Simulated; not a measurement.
# InF3: relaxation and properties, part 4 of 4

The task, for InF3: find the equilibrium cell, see whether it has a gap, which orbitals make up the states near it and how charge is shared and locate the band edges and the effective masses.

DFT PBE, scalar-relativistic, plane waves, PAW. The steps go on from the part before.

## 8. Levels beside the edges

input.yaml reads:

```yaml
crystal:
  lattice:
    - [2.7882338532, 1.6097875657, 4.8642673948]
    - [-2.7882338532, 1.6097875657, 4.8642673948]
    - [0.0, -3.2195751314, 4.8642673948]
  atoms:
    - { symbol: In, position: [0.0, 0.0, 0.0] }
    - { symbol: In, position: [0.5, 0.5, 0.5] }
    - { symbol: F, position: [0.8563813364, 0.6436186636, 0.25] }
    - { symbol: F, position: [0.25, 0.8563813364, 0.6436186636] }
    - { symbol: F, position: [0.6436186636, 0.25, 0.8563813364] }
    - { symbol: F, position: [0.1436186636, 0.3563813364, 0.75] }
    - { symbol: F, position: [0.75, 0.1436186636, 0.3563813364] }
    - { symbol: F, position: [0.3563813364, 0.75, 0.1436186636] }
basis:
  ecutwfc: 420
kpoints:
  mp_grid: { grid: [6, 6, 6] }
hamiltonian:
  xc: pbe
scf:
  occupations: { method: gaussian, width: 0.02 }
output:
  forces: false
  stress: false
  eigenvalues: true
  eigenstates:
    kpoints:
      - [0.0, 0.5, 0.5]
      - [0.008875224, 0.491124776, 0.5]
      - [-0.008875224, 0.508875224, 0.5]
      - [0.005124113, 0.505124113, 0.489751774]
      - [-0.005124113, 0.494875887, 0.510248226]
      - [0.015483444, 0.515483444, 0.515483444]
      - [-0.015483444, 0.484516556, 0.484516556]
      - [0.009899026, 0.497347564, 0.49275341]
      - [-0.009899026, 0.502652436, 0.50724659]
      - [0.017224179, 0.504672717, 0.510948448]
      - [-0.017224179, 0.495327283, 0.489051552]
      - [0.014571743, 0.514571743, 0.503701858]
      - [-0.014571743, 0.485428257, 0.496298142]
      - [0.017021892, 0.506773666, 0.503022555]
      - [-0.017021892, 0.493226334, 0.496977445]
      - [0.0, 0.0, 0.0]
      - [0.008875224, -0.008875224, 0.0]
      - [-0.008875224, 0.008875224, 0.0]
      - [0.005124113, 0.005124113, -0.010248226]
      - [-0.005124113, -0.005124113, 0.010248226]
      - [0.015483444, 0.015483444, 0.015483444]
      - [-0.015483444, -0.015483444, -0.015483444]
      - [0.009899026, -0.002652436, -0.00724659]
      - [-0.009899026, 0.002652436, 0.00724659]
      - [0.017224179, 0.004672717, 0.010948448]
      - [-0.017224179, -0.004672717, -0.010948448]
      - [0.014571743, 0.014571743, 0.003701858]
      - [-0.014571743, -0.014571743, -0.003701858]
      - [0.017021892, 0.006773666, 0.003022555]
      - [-0.017021892, -0.006773666, -0.003022555]
    e_range: [-5.508638, 5.508638]
checkpoint:
  read: start.run
  write: ck
  compress: false
  write_wavefunctions: false
  write_every: 100000
```

Command:

```bash
> dft run input.yaml --threads 2 --pin off --max-ram 5120MiB --backend cpu --events-out ev --progress --plain --runs-dir out
```

Output:

```text
Warning: checkpoint.read: basis.xc_grid differs: saved 2, current 1 (points along each axis for each point of the dense box; where the key is left out runs that use forces, runs that use the stress, dielectric runs by a finite field, finite-displacement phonons, runs of phonons.displacement_patterns under a GGA or a meta-GGA, phonons by method: dfpt, dielectric runs by the response, runs on support functions, runs on PAW files under a meta-GGA or a hybrid on one, runs at kind: all_electron or under a hybrid on a GGA, runs under a text's formulas of a gradient, and runs on PAW files that evaluate rPW86 or Becke's exchange or LYP's correlation can take a finer level, which can go by the root key accuracy; a number is taken as typed: the saved number, typed, holds this deck to the state's level, where the deck is accepted there); the SCF iterates at this deck's level from the saved density; a trajectory continued from that state goes on on another energy surface; basis.xc_grid: 2, typed and accepted, keeps it on the saved one
Warning: RAYON_NUM_THREADS=2 ignored (pool sized by the plan → 2); use --threads N
Engine: dft, aarch64-unknown-linux-gnu
Pseudopotentials: kind: paw
Pseudopotential: In, paw, valence charge 13, recommended cutoff 420 eV (normal), In.paw
Pseudopotential: F, paw, valence charge 7, recommended cutoff 420 eV (normal), F.paw
Functional definition: PBE
  parameter kappa = 0.804
  parameter beta = 0.06672455060314922
  exchange = pbe_x(kappa = kappa, mu = beta*pi^2/3)
  correlation = pbe_c(beta = beta)
Crystal: 8 atoms, lattice volume = 130.999 Å³
Basis set: ecut = 420 eV, 2579 PW (Γ)
Bands: 42, of which v1, the nominal top of the filled ones, is band 34 counted from 1 (33 counted from 0)
Symmetry: 12 space group operations
Space group: R-3c (ITA 167), of the structure as read, at distance tolerance 5.1e-5 Å
k-points: 32 of 216
Non-local potential: In, projectors of the file, l = 0: 2, l = 1: 2, l = 2: 2, l = 3: 2
Non-local potential: F, projectors of the file, l = 0: 2, l = 1: 2, l = 2: 1
PAW form: soft (Blöchl's): semilocal exchange-correlation on the pseudo side does not see the compensation charge
PAW one-centre angular grid: In, 590 points (default); XC on 64 Gauss nodes
PAW one-centre angular grid: F, 110 points (default); XC on 64 Gauss nodes
Initial density: read from a saved state, or passed on in memory by an earlier SCF of this step, an earlier step, the calling program or the single point that the run made first
Initial wavefunctions: pseudopotential atomic-orbital guess
Functional: x = pbe(κ = 0.804, μ = 0.2195149727645171), c = pbe(β = 0.06672455060314922)
iter 1 solved again at ethr=1.12e-7 eV; its pass at ethr=3.10e-3 eV (dr2=7.59e-5 eV) is discarded
SCF iter   1: F=—  HF=-16049.195436 eV  |F-HF|=—  |Δ(HF+E_count)|=         —  Δρ=2.52e-6  dr2=1.24e-8  ethr=1.12e-7  ⟨swp⟩=3.1  Hψ=9279  notcnv=0
eigensolver tolerance schedule: the retry pair's looser diagonalisation over-reported the residual by 6133.31 of it (diagonalisation noise at 0.28 of the residual, at the tolerance the schedule requests for it); recorded, not acted on — ethr = c·dr2/N_el stays at c = 1.0e-1
preconditioner: auto → Resta (q_TF=auto, 2.446 Å⁻¹)  ε∞=3.2  [insulator: Δε(μ)=4.009 eV  Ē_g=17.865 eV  σ=0.020 eV  W_gap=1.00  n_scr=26 (ndim 8)  ℏωp=26.8 eV  f_vac=0.260  D(μ)=0.00/eV (n_scr^D=0)  ε∞_Penn≈3.2]
SCF iter   2: F=-16049.195436 eV  HF=-16049.195436 eV  |F-HF|=1.26e-8  |Δ(HF+E_count)|=  7.28e-11  Δρ=1.58e-6  dr2=5.12e-9  ethr=1.82e-11  ⟨swp⟩=5.9  Hψ=4493  notcnv=0
SCF 1 converged in 2 iterations: F = -16049.195436 eV  dr2 = 5.12e-9
NSCF: frozen V_eff on 30 k-points
SCF converged after 2 iterations
Free energy (F): -16049.195436 eV
Harris-Foulkes:  -16049.195436 eV  (|F-HF|=1.26e-8)
Internal energy: -16049.195436 eV  (E = F + TS)
E sigma→0 (E₀):  -16049.195436 eV
Fermi energy:    2.292323 eV
--- Per-component energies (eV) ---
  E_band       = -470.441010
  E_kinetic    = 1725.395863
  E_local      = -6959.769915  (includes V_loc(G=0)·N_el)
  E_nonlocal   = 1186.459317
  E_hartree    = 2704.287420
  E_xc         = -900.806413
  E_vxc        = -801.932538  (∫ρ·V_xc dr)
  E_paw        = -9530.425011  (= ΣΔE_a)
  E_vpaw       = -1029.181481  (= ΣTr[D̂ρ^β])
  E_aug_tail   = 0.012339  (compensation charges beyond the density's cutoff)
  E_ewald      = -4274.349035
  E_smearing   = -0.000000  (= −TS)
  E_closure    = 0.000000  (closes the sum)
  Σ components = -16049.195436   (vs F -16049.195436, Δ=0.00e0)
--- Band table (eV; the first three rows and the last of 32) ---
  k-point 0: bands = ["-19.8319", "-19.4720", "-19.4720", "-19.3482", "-19.3335", "-19.3335", "-10.7633", "-10.7633", "-10.3101", "-10.3101", "-10.2959", "-10.1895", "-10.1895", "-10.1895", "-9.6757", "-9.6757", "-4.8017", "-2.6200", "-2.6200", "-2.4267", "-0.8621", "-0.7365", "-0.7365", "-0.4845", "-0.3891", "-0.1989", "-0.1989", "-0.0421", "0.0057", "0.0057", "0.1029", "0.1029", "0.2810", "0.2810", "4.2966", "9.8166", "10.9430", "11.5415", "11.5415", "11.7388", "13.3455", "14.0424"]
  k-point 1: bands = ["-19.7997", "-19.4652", "-19.4640", "-19.3694", "-19.3542", "-19.3440", "-10.7002", "-10.7000", "-10.3020", "-10.3015", "-10.2881", "-10.1973", "-10.1969", "-10.1961", "-9.7625", "-9.7610", "-4.6864", "-2.8006", "-2.4492", "-2.3123", "-0.8254", "-0.7960", "-0.6823", "-0.5034", "-0.4409", "-0.3272", "-0.1813", "-0.0537", "-0.0245", "0.0019", "0.0401", "0.0423", "0.2534", "0.2712", "4.6661", "9.2039", "11.1867", "11.1958", "11.7866", "12.1692", "13.1917", "13.7675"]
  k-point 2: bands = ["-19.7111", "-19.4698", "-19.4422", "-19.4351", "-19.3778", "-19.3713", "-10.5228", "-10.5217", "-10.2797", "-10.2785", "-10.2674", "-10.2188", "-10.2176", "-10.2143", "-9.9858", "-9.9823", "-4.3541", "-3.2808", "-1.9992", "-1.9606", "-0.9865", "-0.8256", "-0.7870", "-0.5660", "-0.5572", "-0.4759", "-0.1658", "-0.1135", "-0.0968", "-0.0500", "0.0380", "0.0479", "0.1935", "0.2251", "5.5901", "8.0456", "11.0784", "11.7007", "11.7604", "12.4734", "13.1223", "13.2336"]
  k-point 31: bands = ["-19.5973", "-19.5973", "-19.4046", "-19.4046", "-19.4046", "-19.4046", "-10.2710", "-10.2710", "-10.2710", "-10.2710", "-10.2433", "-10.2433", "-10.2433", "-10.2433", "-10.2414", "-10.2414", "-3.7525", "-3.7525", "-1.4426", "-1.4426", "-1.4426", "-1.4426", "-0.6772", "-0.6772", "-0.3101", "-0.3101", "-0.2979", "-0.2979", "-0.2979", "-0.2979", "0.1170", "0.1170", "0.1170", "0.1170", "6.7500", "6.7500", "11.6589", "11.6589", "12.6693", "12.6693", "12.6693", "12.6693"]
```

It took 7.8 s on 2 threads of Arm Neoverse V1, shared host; peak memory 0.43 GiB.

The search puts the valence top at k = (0.000, 0.500, 0.500) and the conduction bottom at (0.000, 0.000, 0.000), 4.01 eV apart.

Effective masses from the curvature, by central differences over 0.02 1/Å, in electron masses along Cartesian directions (n/a: flat, of the wrong sign, or not an extremum):

| carrier | band | x | y | z | [110] | [101] | [011] | [111] |
| --- | --- | --- | --- | --- | --- | --- | --- | --- |
| hole | 34 | 3.41 | 3.81 | 5.95 | 3.29 | 4.41 | 4.63 | 3.98 |
| electron | 35 | 0.51 | 0.51 | 0.46 | 0.51 | 0.48 | 0.48 | 0.49 |

Spin-orbit coupling is left out. 

## 9. Outcome

The summary covers parts 1 to 4. Changes of volume or cell count from the first structure of part 1.

| quantity | value |
| --- | --- |
| relaxed cell (conventional) | a = 5.576 Å, b = 5.576 Å, c = 14.593 Å, α = 90.00°, β = 90.00°, γ = 120.00° |
| space group (0.01 Å) | R-3c (No. 167) |
| volume | 16.37 Å³/atom |
| formation energy (elements from runs with the same settings, not shown) | -2.49 eV/atom |
| gap | 4.01 eV, indirect on the path |
| Bader charges | In +2.16, F -0.72 e |
| gap over the zone | 4.01 eV, indirect |
| valence top, conduction bottom (fractional k) | (0.000, 0.500, 0.500), (0.000, 0.000, 0.000) |
| hole masses | 3.29 to 5.95 m0 along the directions sampled |
| electron masses | 0.46 to 0.51 m0 along the directions sampled |
| step 4, run with n_extra_bands 4 (against step 3) | 0.0 meV/atom |
| step 6, run with mp_grid.shift [0.5, 0.5, 0.5], xc r2scan, ecutwfc left out (against step 5) | converged; the pressure goes from 0.0 to -4.1 GPa; the gap on the mesh goes from 4.01 to 4.93 eV |

**Reading.** The relaxed volume is 7.8 % larger than at the start. It has a gap of 4.01 eV, with the valence top at F and the conduction bottom at Γ on the path. Of the projected weight, the top eV of the valence band is F 2p (98 %), and the lowest eV of the conduction band In 5s (67 %) and F 2p (13 %). Bader charges of up to 2.2 e point to largely ionic bonding. ELF agrees: its highest values form a closed shell around F. Electron masses come out at 0.46 to 0.51 and hole masses at 3.29 to 5.95 m0. These cover the sampled directions only.
